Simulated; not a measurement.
# Mn3Al: tests of the settings, part 3 of 4

The task, for Mn3Al: relax the cell with several choices of dispersion correction.

DFT r2SCAN, scalar-relativistic, plane waves, PAW for the base; runs at other levels say so in their headings and inputs. Earlier steps stand in the parts before. Steps at another level of theory say so in their titles or inputs.

### 5 Relaxation, dispersion correction: D4

input.yaml

```yaml
crystal:
  lattice:
    - [0.0, 2.858028, 2.858028]
    - [2.858028, 0.0, 2.858028]
    - [2.858028, 2.858028, 0.0]
  atoms:
    - { symbol: Mn, position: [0.75, 0.75, 0.75], spin: 3.23 }
    - { symbol: Mn, position: [0.25, 0.25, 0.25], spin: 3.23 }
    - { symbol: Mn, position: [0.0, 0.0, 0.0], spin: 0.24 }
    - { symbol: Al, position: [0.5, 0.5, 0.5] }
basis:
  ecutwfc: 500
kpoints:
  mp_grid: { grid: [12, 12, 12] }
hamiltonian:
  xc: r2scan
  dispersion: d4
scf:
  occupations: { method: gaussian, width: 0.1 }
output:
  forces: true
  stress: true
  eigenvalues: true
  populations: true
magnetization:
  spin_polarized: true
relax:
  adjacent_minimum: "off"
  f_tol: 0.01
  max_steps: 60
  cell: { stress_tol: 0.05 }
```

Run with:

```
> dft run input.yaml --threads 1 --pin off --max-ram 2560MiB --backend cpu --events-out ev --progress --plain --runs-dir out
```

Standard output:

```text
Warning: RAYON_NUM_THREADS=1 ignored (pool sized by the plan → 1); use --threads N
Engine: dft, x86_64-unknown-linux-gnu
Pseudopotentials: kind: paw
Pseudopotential: Mn, paw, valence charge 15, recommended cutoff 500 eV (meta_gga), Mn.paw
Pseudopotential: Al, paw, valence charge 3, recommended cutoff 500 eV (meta_gga), Al.paw
Functional definition: r2SCAN
  parameter k0 = 0.174
  parameter k1 = 0.065
  parameter a1 = 4.9479
  exchange = r2scan_x(k0 = k0, k1 = k1, a1 = a1)
  correlation = r2scan_c
Crystal: 4 atoms, lattice volume = 46.691 Å³
Basis set: ecut = 500 eV, 1243 PW (Γ), exchange–correlation on 120×120×120 points (64 copies of the dense FFT grid, shifted against one another)
Bands: 33, of which v1, the nominal top of the filled ones, is band 24 counted from 1 (23 counted from 0)
Symmetry: 48 space group operations
Space group: Fm-3m (ITA 225), of the structure as read, at distance tolerance 3.6e-5 Å
Magnetic group: BNS 225.116 (UNI 1618), of the structure as read, at distance tolerance 3.6e-5 Å
k-points: 72 of 1728
Non-local potential: Mn, projectors of the file, l = 0: 3, l = 1: 2, l = 2: 3, l = 3: 1
Non-local potential: Al, projectors of the file, l = 0: 2, l = 1: 2, l = 2: 1
PAW form: soft (Blöchl's): semilocal exchange-correlation on the pseudo side does not see the compensation charge
PAW frozen core: Mn, regenerated for the run's functional (the file was generated under x = pbe(κ = 0.804, μ = 0.2195149727645171), c = pbe(β = 0.06672455060314922))
PAW frozen core: Al, regenerated for the run's functional (the file was generated under x = pbe(κ = 0.804, μ = 0.2195149727645171), c = pbe(β = 0.06672455060314922))
PAW one-centre angular grid: Mn, 590 points (default); XC on 160 Gauss nodes
PAW one-centre angular grid: Al, 302 points (default); XC on 160 Gauss nodes
Initial density: superposition of atomic densities (chi_scale 0.1, normalization cell)
Starting moments: Σ|m| = 6.7 μB on 3 of 4 sites
Initial wavefunctions: pseudopotential atomic-orbital guess
Functional: x = r2scan, c = r2scan; τ floored in thin density (d = 2e-4 eV/Å³)
SCF iter   1: F=—  HF=-12251.655290 eV  |F-HF|=—  |Δ(HF+E_count)|=         —  Δρ=5.40e-2 (↑5.40e-2 ↓5.21e-2)  dr2=3.62e0  dr2_τ=2.29e-2  dr2_m=1.13e-1  M=5.858 μB ∫|m|=6.319 μB  β_m=1.00  ethr=3.10e-3  ⟨swp⟩=5.1  Hψ=16088  notcnv=0
Mixer restart at iter 1: flushing history
preconditioner: auto → Kerker (q_TF=auto, 2.741 Å⁻¹)  [metal: Δε(μ)=0.014 eV  Ē_g=6.685 eV  σ=0.100 eV  W_gap=0.08  n_scr=14 (ndim 8)  ℏωp=26.6 eV  f_vac=0.000  D(μ)=4.63/eV (n_scr^D=58)]
spin=Collinear: Kerker preconditioning applied to the charge; magnetization (m = ρ↑ − ρ↓) channel mixes plain (no charge-response kernel on spin).
SCF iter   2: F=—  HF=-12250.740241 eV  |F-HF|=—  |Δ(HF+E_count)|=   9.15e-1  Δρ=2.85e-2 (↑1.58e-2 ↓2.85e-2)  dr2=5.18e-1  dr2_τ=1.25e-2  dr2_m=1.03e-1  M=5.927 μB ∫|m|=6.780 μB  β_m=1.00  ethr=3.10e-3  ⟨swp⟩=3.2  Hψ=10052  notcnv=0  defer=243  κ⁻¹=1.0e0(r=1)
SCF iter   3: F=—  HF=-12251.514612 eV  |F-HF|=—  |Δ(HF+E_count)|=   7.74e-1  Δρ=1.50e-2 (↑1.50e-2 ↓1.05e-2)  dr2=2.61e-1  dr2_τ=1.32e-3  dr2_m=1.71e-2  M=5.973 μB ∫|m|=7.058 μB  β_m=1.00  ethr=1.08e-3  ⟨swp⟩=2.0  Hψ=9276  notcnv=0  defer=245  κ⁻¹=6.3e-2(r=2)
SCF iter   4: F=—  HF=-12252.248735 eV  |F-HF|=—  |Δ(HF+E_count)|=         —  Δρ=1.84e-2 (↑1.84e-2 ↓1.27e-2)  dr2=1.97e-1  dr2_τ=1.52e-3  dr2_m=5.08e-2  M=5.947 μB ∫|m|=7.260 μB  β_m=1.00  ethr=5.44e-4  ⟨swp⟩=2.3  Hψ=6806  notcnv=0  defer=249
Mixer restart at iter 4: flushing history
SCF iter   5: F=—  HF=-12252.895753 eV  |F-HF|=—  |Δ(HF+E_count)|=         —  Δρ=3.37e-2 (↑3.37e-2 ↓1.93e-2)  dr2=1.02e0  dr2_τ=2.33e-3  dr2_m=4.39e-2  M=6.055 μB ∫|m|=7.416 μB  β_m=1.00  ethr=1.04e-4  ⟨swp⟩=2.3  Hψ=9521  notcnv=0  defer=250
Mixer restart at iter 5: flushing history
SCF iter   6: F=—  HF=-12252.853018 eV  |F-HF|=—  |Δ(HF+E_count)|=   4.27e-2  Δρ=1.48e-2 (↑1.11e-2 ↓1.48e-2)  dr2=3.04e-1  dr2_τ=4.19e-3  dr2_m=1.00e-2  M=6.026 μB ∫|m|=7.333 μB  β_m=1.00  ethr=1.04e-4  ⟨swp⟩=2.9  Hψ=10607  notcnv=0  defer=265  κ⁻¹=1.0e0(r=1)
SCF iter   7: F=—  HF=-12252.904904 eV  |F-HF|=—  |Δ(HF+E_count)|=   5.19e-2  Δρ=4.92e-3 (↑4.86e-3 ↓4.92e-3)  dr2=6.55e-2  dr2_τ=1.57e-4  dr2_m=2.00e-3  M=6.004 μB ∫|m|=7.251 μB  β_m=1.00  ethr=1.04e-4  ⟨swp⟩=2.2  Hψ=8912  notcnv=0  defer=266  κ⁻¹=1.2e-1(r=2)
SCF iter   8: F=—  HF=-12252.902929 eV  |F-HF|=—  |Δ(HF+E_count)|=   1.97e-3  Δρ=2.97e-3 (↑2.74e-3 ↓2.97e-3)  dr2=2.06e-2  dr2_τ=1.42e-4  dr2_m=2.17e-4  M=5.999 μB ∫|m|=7.199 μB  β_m=1.00  ethr=1.04e-4  ⟨swp⟩=2.0  Hψ=7075  notcnv=0  defer=263  κ⁻¹=4.2e-3(r=3)
SCF iter   9: F=—  HF=-12252.894348 eV  |F-HF|=—  |Δ(HF+E_count)|=   8.58e-3  Δρ=1.47e-3 (↑1.47e-3 ↓1.22e-3)  dr2=2.04e-3  dr2_τ=2.78e-5  dr2_m=8.94e-5  M=6.002 μB ∫|m|=7.150 μB  β_m=1.00  ethr=4.29e-5  ⟨swp⟩=2.0  Hψ=7513  notcnv=0  defer=263  κ⁻¹=5.2e-4(r=4)
SCF iter  10: F=—  HF=-12252.900099 eV  |F-HF|=—  |Δ(HF+E_count)|=   5.75e-3  Δρ=1.11e-3 (↑1.11e-3 ↓7.01e-4)  dr2=1.30e-3  dr2_τ=7.82e-6  dr2_m=3.11e-5  M=6.002 μB ∫|m|=7.153 μB  β_m=1.00  ethr=4.26e-6  ⟨swp⟩=2.0  Hψ=9210  notcnv=0  defer=263  κ⁻¹=1.2e-4(r=5)
SCF iter  11: F=—  HF=-12252.901920 eV  |F-HF|=—  |Δ(HF+E_count)|=   1.82e-3  Δρ=5.02e-4 (↑5.02e-4 ↓4.31e-4)  dr2=2.96e-4  dr2_τ=3.44e-6  dr2_m=1.69e-5  M=6.002 μB ∫|m|=7.164 μB  β_m=1.00  ethr=2.71e-6  ⟨swp⟩=2.0  Hψ=6682  notcnv=0  defer=263  κ⁻¹=5.8e-5(r=6)
SCF iter  12: F=—  HF=-12252.901691 eV  |F-HF|=—  |Δ(HF+E_count)|=   2.29e-4  Δρ=3.05e-4 (↑3.05e-4 ↓2.27e-4)  dr2=5.97e-5  dr2_τ=9.00e-7  dr2_m=2.22e-6  M=6.001 μB ∫|m|=7.168 μB  β_m=1.00  ethr=6.17e-7  ⟨swp⟩=2.0  Hψ=7353  notcnv=0  defer=263  κ⁻¹=7.5e-6(r=7)
SCF iter  13: F=—  HF=-12252.901933 eV  |F-HF|=—  |Δ(HF+E_count)|=   2.42e-4  Δρ=2.24e-4 (↑2.24e-4 ↓2.12e-4)  dr2=4.81e-5  dr2_τ=2.76e-7  dr2_m=4.91e-6  M=6.002 μB ∫|m|=7.166 μB  β_m=1.00  ethr=1.24e-7  ⟨swp⟩=2.0  Hψ=8279  notcnv=0  defer=263  κ⁻¹=2.2e-6(r=8)
SCF iter  14: F=—  HF=-12252.901985 eV  |F-HF|=—  |Δ(HF+E_count)|=   5.17e-5  Δρ=9.43e-5 (↑8.70e-5 ↓9.43e-5)  dr2=9.99e-6  dr2_τ=6.85e-8  dr2_m=4.35e-7  M=6.002 μB ∫|m|=7.166 μB  β_m=1.00  ethr=1.00e-7  ⟨swp⟩=2.0  Hψ=6382  notcnv=0  defer=263  κ⁻¹=4.2e-6(r=8)
SCF iter  15: F=—  HF=-12253.583597 eV  |F-HF|=—  |Δ(HF+E_count)|=         —  Δρ=8.14e-2 (↑8.14e-2 ↓5.91e-2)  dr2=1.65e-1  dr2_τ=3.13e-2  dr2_m=2.08e0  M=4.163 μB ∫|m|=5.479 μB  β_m=1.00  ethr=2.08e-8  ⟨swp⟩=2.0  Hψ=6454  notcnv=0  defer=263
Mixer restart at iter 15: flushing history
SCF iter  16: F=—  HF=-12252.872729 eV  |F-HF|=—  |Δ(HF+E_count)|=   7.11e-1  Δρ=4.91e-2 (↑4.91e-2 ↓1.60e-2)  dr2=4.52e-1  dr2_τ=7.08e-3  dr2_m=4.26e-1  M=5.027 μB ∫|m|=6.186 μB  β_m=1.00  ethr=1.04e-4  ⟨swp⟩=3.0  Hψ=10502  notcnv=0  defer=263
SCF iter  17: F=—  HF=-12252.788992 eV  |F-HF|=—  |Δ(HF+E_count)|=   8.37e-2  Δρ=2.41e-2 (↑2.41e-2 ↓8.66e-3)  dr2=9.36e-2  dr2_τ=2.98e-3  dr2_m=1.04e-1  M=5.513 μB ∫|m|=6.600 μB  β_m=1.00  ethr=1.04e-4  ⟨swp⟩=2.5  Hψ=10591  notcnv=0  defer=272  κ⁻¹=1.0e0(r=1)
SCF iter  18: F=—  HF=-12252.694067 eV  |F-HF|=—  |Δ(HF+E_count)|=   9.49e-2  Δρ=5.44e-3 (↑5.44e-3 ↓3.93e-3)  dr2=8.68e-3  dr2_τ=2.68e-4  dr2_m=1.97e-3  M=5.909 μB ∫|m|=6.985 μB  β_m=1.00  ethr=1.04e-4  ⟨swp⟩=2.3  Hψ=9265  notcnv=0  defer=272  κ⁻¹=2.6e-2(r=2)
SCF iter  19: F=—  HF=-12252.795400 eV  |F-HF|=—  |Δ(HF+E_count)|=   1.01e-1  Δρ=3.49e-3 (↑3.49e-3 ↓3.05e-3)  dr2=4.04e-3  dr2_τ=1.03e-4  dr2_m=1.12e-3  M=5.957 μB ∫|m|=7.065 μB  β_m=1.00  ethr=1.81e-5  ⟨swp⟩=2.0  Hψ=9610  notcnv=0  defer=269  κ⁻¹=3.1e-3(r=3)
SCF iter  20: F=—  HF=-12252.879725 eV  |F-HF|=—  |Δ(HF+E_count)|=   8.43e-2  Δρ=1.42e-3 (↑1.22e-3 ↓1.42e-3)  dr2=1.82e-3  dr2_τ=2.09e-5  dr2_m=1.52e-4  M=5.988 μB ∫|m|=7.134 μB  β_m=1.00  ethr=8.41e-6  ⟨swp⟩=2.1  Hψ=9428  notcnv=0  defer=265  κ⁻¹=7.6e-4(r=4)
SCF iter  21: F=—  HF=-12252.901563 eV  |F-HF|=—  |Δ(HF+E_count)|=   2.18e-2  Δρ=1.83e-3 (↑1.83e-3 ↓1.62e-3)  dr2=8.88e-4  dr2_τ=1.91e-5  dr2_m=1.13e-3  M=5.992 μB ∫|m|=7.143 μB  β_m=1.00  ethr=3.80e-6  ⟨swp⟩=2.0  Hψ=9400  notcnv=0  defer=261  κ⁻¹=5.5e-4(r=5)
SCF iter  22: F=—  HF=-12252.901607 eV  |F-HF|=—  |Δ(HF+E_count)|=   4.42e-5  Δρ=1.49e-3 (↑1.49e-3 ↓1.44e-3)  dr2=7.22e-4  dr2_τ=1.56e-5  dr2_m=8.14e-4  M=5.996 μB ∫|m|=7.149 μB  β_m=1.00  ethr=1.85e-6  ⟨swp⟩=2.1  Hψ=7978  notcnv=0  defer=260  κ⁻¹=3.1e-5(r=6)
SCF iter  23: F=—  HF=-12252.901810 eV  |F-HF|=—  |Δ(HF+E_count)|=   2.03e-4  Δρ=9.47e-4 (↑9.47e-4 ↓8.07e-4)  dr2=1.75e-4  dr2_τ=5.24e-6  dr2_m=2.89e-4  M=6.000 μB ∫|m|=7.156 μB  β_m=1.00  ethr=1.50e-6  ⟨swp⟩=2.1  Hψ=7924  notcnv=0  defer=260  κ⁻¹=1.4e-5(r=7)
SCF iter  24: F=—  HF=-12252.901726 eV  |F-HF|=—  |Δ(HF+E_count)|=   8.43e-5  Δρ=4.11e-4 (↑4.11e-4 ↓3.63e-4)  dr2=1.06e-4  dr2_τ=1.63e-6  dr2_m=3.34e-5  M=6.005 μB ∫|m|=7.167 μB  β_m=1.00  ethr=3.64e-7  ⟨swp⟩=2.0  Hψ=8184  notcnv=0  defer=260  κ⁻¹=4.5e-6(r=8)
SCF iter  25: F=—  HF=-12252.901748 eV  |F-HF|=—  |Δ(HF+E_count)|=         —  Δρ=3.81e-4 (↑3.68e-4 ↓3.81e-4)  dr2=4.35e-5  dr2_τ=1.41e-6  dr2_m=4.65e-5  M=6.004 μB ∫|m|=7.166 μB  ethr=2.20e-7  ⟨swp⟩=2.2  Hψ=5965  notcnv=0  defer=260
Mixer restart at iter 25: flushing history
SCF iter  26: F=—  HF=-12252.901979 eV  |F-HF|=—  |Δ(HF+E_count)|=         —  Δρ=2.72e-5 (↑2.14e-5 ↓2.72e-5)  dr2=5.18e-7  dr2_τ=1.12e-8  dr2_m=4.09e-8  M=6.002 μB ∫|m|=7.165 μB  β_m=1.00  ethr=2.08e-8  ⟨swp⟩=3.7  Hψ=9802  notcnv=0  defer=200
SCF iter  27: F=—  HF=-12252.901980 eV  |F-HF|=—  |Δ(HF+E_count)|=   1.53e-6  Δρ=2.19e-5 (↑1.73e-5 ↓2.19e-5)  dr2=4.09e-7  dr2_τ=6.47e-9  dr2_m=2.08e-8  M=6.002 μB ∫|m|=7.165 μB  β_m=1.00  ethr=1.08e-9  ⟨swp⟩=2.0  Hψ=7299  notcnv=0  defer=200  κ⁻¹=1.0e0(r=1)
SCF iter  28: F=—  HF=-12252.901982 eV  |F-HF|=—  |Δ(HF+E_count)|=   1.88e-6  Δρ=1.55e-5 (↑1.17e-5 ↓1.55e-5)  dr2=3.08e-7  dr2_τ=1.84e-9  dr2_m=7.98e-9  M=6.002 μB ∫|m|=7.166 μB  β_m=1.00  ethr=8.52e-10  ⟨swp⟩=2.0  Hψ=8232  notcnv=0  defer=201  κ⁻¹=1.3e-2(r=2)
SCF iter  29: F=—  HF=-12252.901982 eV  |F-HF|=—  |Δ(HF+E_count)|=   4.72e-7  Δρ=1.12e-5 (↑1.12e-5 ↓4.61e-6)  dr2=9.32e-8  dr2_τ=7.29e-10  dr2_m=8.25e-9  M=6.002 μB ∫|m|=7.166 μB  β_m=1.00  ethr=6.41e-10  ⟨swp⟩=2.0  Hψ=7258  notcnv=0  defer=201  κ⁻¹=2.6e-3(r=3)
SCF iter  30: F=—  HF=-12252.901982 eV  |F-HF|=—  |Δ(HF+E_count)|=   3.78e-8  Δρ=5.63e-6 (↑5.63e-6 ↓3.20e-6)  dr2=2.65e-8  dr2_τ=2.94e-10  dr2_m=3.45e-9  M=6.002 μB ∫|m|=7.166 μB  β_m=1.00  ethr=1.94e-10  ⟨swp⟩=2.2  Hψ=6635  notcnv=0  defer=201  κ⁻¹=2.4e-3(r=4)
SCF iter  31: F=-12252.901982 eV  HF=-12252.901982 eV  |F-HF|=4.93e-9  |Δ(HF+E_count)|=   3.75e-8  Δρ=2.87e-6 (↑2.50e-6 ↓2.87e-6)  dr2=8.63e-9  dr2_τ=1.10e-10  dr2_m=1.28e-10  M=6.002 μB ∫|m|=7.166 μB  ethr=5.51e-11  ⟨swp⟩=5.9  Hψ=19524  notcnv=0
SCF 1 converged in 31 iterations: F = -12252.901982 eV  dr2 = 8.63e-9
relax step   1: F+E_penalty+E_count = -12252.90198246 eV  Δ(F+E_penalty+E_count) = +0.000e0 eV  max|allowed force component| = 2.602e-18 eV/Å  Δτ_max = 0.0000 Å  P = +16.447 GPa  Ω = 46.691 Å³  (31 SCF iters, dr2 threshold 1.00e-7 eV, accepted)
[... from here on, the SCF cycles and remarks between the steps are left out ...]
relax step   2: F+E_penalty+E_count = -12253.09173065 eV  Δ(F+E_penalty+E_count) = -1.897e-1 eV  max|allowed force component| = 1.373e-17 eV/Å  Δτ_max = 0.0000 Å  P = +7.000 GPa  Ω = 49.337 Å³  energy of the carried Pulay correction = -1.151e-3 eV  (14 SCF iters, dr2 threshold 4.00e-7 eV, accepted)
relax step   3: F+E_penalty+E_count = -12253.14394385 eV  Δ(F+E_penalty+E_count) = -5.221e-2 eV  max|allowed force component| = 1.272e-17 eV/Å  Δτ_max = 0.0000 Å  P = +1.177 GPa  Ω = 51.499 Å³  energy of the carried Pulay correction = -2.045e-3 eV  (13 SCF iters, dr2 threshold 4.00e-7 eV, accepted)
relax step   4: F+E_penalty+E_count = -12253.14562607 eV  Δ(F+E_penalty+E_count) = -1.682e-3 eV  max|allowed force component| = 1.113e-17 eV/Å  Δτ_max = 0.0000 Å  P = +0.013 GPa  Ω = 52.012 Å³  energy of the carried Pulay correction = -2.252e-3 eV  (12 SCF iters, dr2 threshold 4.00e-7 eV, accepted)
relax step   5: F+E_penalty+E_count = -12253.14870303 eV  Δ(F+E_penalty+E_count) = -3.077e-3 eV  max|allowed force component| = 1.171e-17 eV/Å  Δτ_max = 0.0000 Å  P = +0.061 GPa  Ω = 52.012 Å³  stress off target by 6.11e-2 GPa  SCF on the basis re-selected at this cell (its energy is not comparable with the rows above)  (14 SCF iters)
relax step   6: F+E_penalty+E_count = -12253.14869656 eV  Δ(F+E_penalty+E_count) = +6.469e-6 eV  max|allowed force component| = 1.438e-17 eV/Å  Δτ_max = 0.0000 Å  P = +0.000 GPa  Ω = 52.039 Å³  energy of the carried Pulay correction = -1.170e-5 eV  (9 SCF iters, dr2 threshold 9.32e-9 eV, accepted)
relax step   7: F+E_penalty+E_count = -12253.14871828 eV  Δ(F+E_penalty+E_count) = -2.172e-5 eV  max|allowed force component| = 1.106e-17 eV/Å  Δτ_max = 0.0000 Å  P = +0.001 GPa  Ω = 52.039 Å³  stress off target by 1.02e-3 GPa  SCF on the basis re-selected at this cell (its energy is not comparable with the rows above)  (12 SCF iters)
basis re-selected at this cell: Δ(F+E_penalty+E_count) = -2.172e-5 eV, ΔP = +0.001 GPa vs the last step (what re-selecting the basis moved, of the pressure what is left beyond the Pulay correction that the steps carried, after the strain that the cell walked since its last selection, with what the two solves' SCF thresholds leave and, on support functions, any second-order correction that the steps lacked; it is no measure of the basis error at this ecutwfc). This SCF's stress stands 1.02e-3 GPa from its target on what of the cell is left free (relax.cell.stress_tol is 5.00e-2 GPa) and its largest allowed force component is 1.11e-17 eV/Å (relax.f_tol is 1.00e-2 eV/Å): within both
an SCF from ferrimagnetic starting moments (-3.35, 3.35, -2.00, 0.00 Bohr magnetons, atom by atom) was not made, so that it is not known whether that order lies lower: the deck asks for what bars it, or types moments that do (magnetization.spin_polarized, in the input reference, names some of the keys), or the run goes by scf.lower_state_search: light, the default, which as a rule tries one only behind a close that has lost an order of both signs, or on which an open d or half-filled 4f shell of a PAW file has lost a moment that was set nearer to Hund's than to what is left; or, under a Hubbard U, one that names an f shell that the input leaves bare beside given moments, or a larger moment for a shell of low spin that is given one. standard, with a start from the atoms, tries one behind each close (in a relaxation, ahead of its steps or at their end). To set out from that order, type those moments (crystal.atoms[].spin; where shells were raised to Hund's moment, beside crystal.symmetry.detect: false) under scf.lower_state_search: light. The bands of the close that named these starting moments, or of the one ahead of a search that led to it (under cold or Methfessel-Paxton smearing those of the Gaussian ahead of it) read a cost of +1039.56 meV for the turn to them, carried on from a small turn (+1039.56 by the pairs of d shells alone)
SCF converged after 12 iterations
Stability not checked: this state was not tested for a lower state beside it, because the mixer in use, unlike msr1, does not test its closes by its own steps (another_mixer; see scf.mixing.algorithm and scf.lower_state_search)
Magnetization: 6.2089 μB (27.1045 up, 20.8955 down)
Absolute magnetization: 8.4727 μB (∫|ρ↑−ρ↓|, with the PAW one-centre terms)
Spin contamination: 1.3703 ħ² per cell (⟨S²⟩ above its minimum at these occupations)
Per-site moments (μB) at R_I (Å): [(3.2935030831129946, 1.058572354580237), (3.2935030831129954, 1.058572354580237), (-0.2391662808390193, 1.058572354580237), (-0.09060249569892954, 1.058572354580237)]
Free energy (F): -12253.148718 eV
Harris-Foulkes:  -12253.148718 eV  (|F-HF|=2.18e-11)
Internal energy: -12253.137385 eV  (E = F + TS)
E sigma→0 (E₀):  -12253.143051 eV
Entropy (-TS):   -0.011334 eV (-2.833 meV/atom)
Fermi energy:    15.039547 eV
--- Per-component energies (eV) ---
  E_band       = -734.916326
  E_kinetic    = 938.145691
  E_local      = -6182.737749  (includes V_loc(G=0)·N_el)
  E_nonlocal   = 744.592650
  E_hartree    = 2599.528698
  E_xc         = -367.209758
  E_vxc        = -517.576870  (∫ρ·V_xc dr)
  E_paw        = -4407.146657  (= ΣΔE_a)
  E_vpaw       = -950.923395  (= ΣTr[D̂ρ^β])
  E_aug_tail   = -0.000014  (compensation charges beyond the density's cutoff)
  E_vtau       = 34.526146  (kinetic-family band-sum trace: ∫τ·v_τ [+ j·A + Jᵃ·Aᵃ] dr)
  E_ewald      = -5576.921940
  E_disp       = -0.479069  (pairwise vdW)
  E_core_change = -0.909237  (= ΣΔE_core)
  E_smearing   = -0.011334  (= −TS)
  E_closure    = -0.000000  (closes the sum)
  Σ components = -12253.148718   (vs F -12253.148718, Δ=0.00e0)
--- Forces (eV/Å), atoms counted from 1 ---
  atom   1  Mn     0.00000000     0.00000000     0.00000000
  atom   2  Mn    -0.00000000    -0.00000000    -0.00000000
  atom   3  Mn    -0.00000000     0.00000000     0.00000000
  atom   4  Al    -0.00000000     0.00000000     0.00000000
  max |Σ_I F_I| component: 7.52e-18 eV/Å
--- Stress (GPa, compression-positive) ---
        0.001025       0.000000       0.000000
        0.000000       0.001025       0.000000
        0.000000       0.000000       0.001025
  P = ⅓ Tr σ = 0.0010 GPa (0.010 kbar)
--- Band table (eV; the first three rows and the last of 144) ---
  k-point 0 ↑: bands = ["-69.3753", "-69.3591", "-66.7525", "-36.8731", "-36.8731", "-36.8731", "-36.8242", "-36.8242", "-36.8242", "-34.2863", "-34.2863", "-34.2863", "5.1903", "10.4671", "10.4671", "10.6438", "10.6438", "10.6438", "12.7286", "12.7286", "12.7286", "13.6012", "13.6012", "14.2194", "14.2194", "14.3432", "14.3432", "14.3432", "20.2321", "20.2321", "20.2321", "20.9477", "20.9477"]
[... 3 lines left out ...]
--- Relaxed structure (5 steps of the walk, 5 accepted, 2 SCFs on fresh bases) ---
  F+E_penalty+E_count = -12253.14871828 eV   max|allowed force component| = 1.106e-17 eV/Å   (the final SCF, on the basis selected at the relaxed cell)
  cell:  # Å, volume = 52.0389 Å³
    - [1.4402387754029049e-33, 2.9632341036295564, 2.9632341036295564]
    - [2.9632341036295564, 3.7021060003530942e-34, 2.9632341036295564]
    - [2.9632341036295564, 2.9632341036295564, -3.057223219737354e-34]
  atoms:
    - { symbol: Mn, position: [0.7499999999999998, 0.7499999999999998, 0.7499999999999998] }
    - { symbol: Mn, position: [0.24999999999999997, 0.24999999999999997, 0.24999999999999997] }
    - { symbol: Mn, position: [-1.5268855721867116e-33, 1.140898358240001e-33, 6.292740473050239e-34] }
    - { symbol: Al, position: [0.49999999999999994, 0.49999999999999994, 0.49999999999999994] }
--- Löwdin populations: 4 sites ---
  site symbol       q [e]    m [muB]
     0     Mn     14.4022     3.5164
     1     Mn     14.4022     3.5164
     2     Mn     14.6113    -0.4015
     3     Al      4.0160    -0.2878
  spilling = 0.011837 (of n_electrons = 48.000000)
```

Run time: 2.6 min. Hardware: 1 thread of Intel Xeon 6975P-C (Granite Rapids), shared host; peak memory 0.74 GiB.

Relaxation path:

```csv
step,E - E(step 1) (eV/cell),largest force component (eV/Å),pressure (GPa),volume (Å³)
1,0.0000,0.0000,16.45,46.69
2,-0.1897,0.0000,7.00,49.34
3,-0.2420,0.0000,1.18,51.50
4,-0.2436,0.0000,0.01,52.01
5,-0.2467,0.0000,0.06,52.01
6,-0.2467,0.0000,0.00,52.04
7,-0.2467,0.0000,0.00,52.04
```

Step 1 is the start. Steps 5, 7 each repeat the geometry before them on a plane-wave basis chosen anew, so the energy can jump there without any move.

Lengths and angles in the start's conventional setting:

|  | before | after | change |
| --- | --- | --- | --- |
| a (Å) | 5.716 | 5.926 | +3.7 % |
| b (Å) | 5.716 | 5.926 | +3.7 % |
| c (Å) | 5.716 | 5.926 | +3.7 % |
| volume (Å³/atom) | 11.67 | 13.01 | +11.5 % |
| shortest distance (Å) | 2.475 | 2.566 | +3.7 % |
| space group (0.01 Å) | Fm-3m | Fm-3m | same |

The run keeps the 48 symmetry operations of the start, so it could not have lowered the symmetry.

This run gives -3063.2858 eV/atom at zero smearing, volume 13.01 Å³/atom and no gap on the mesh. Site moments in spheres: Mn +3.29 (×2), Mn -0.24, Al -0.09 μB; cell moment 6.21 μB. 

[end of part 3 of 4]
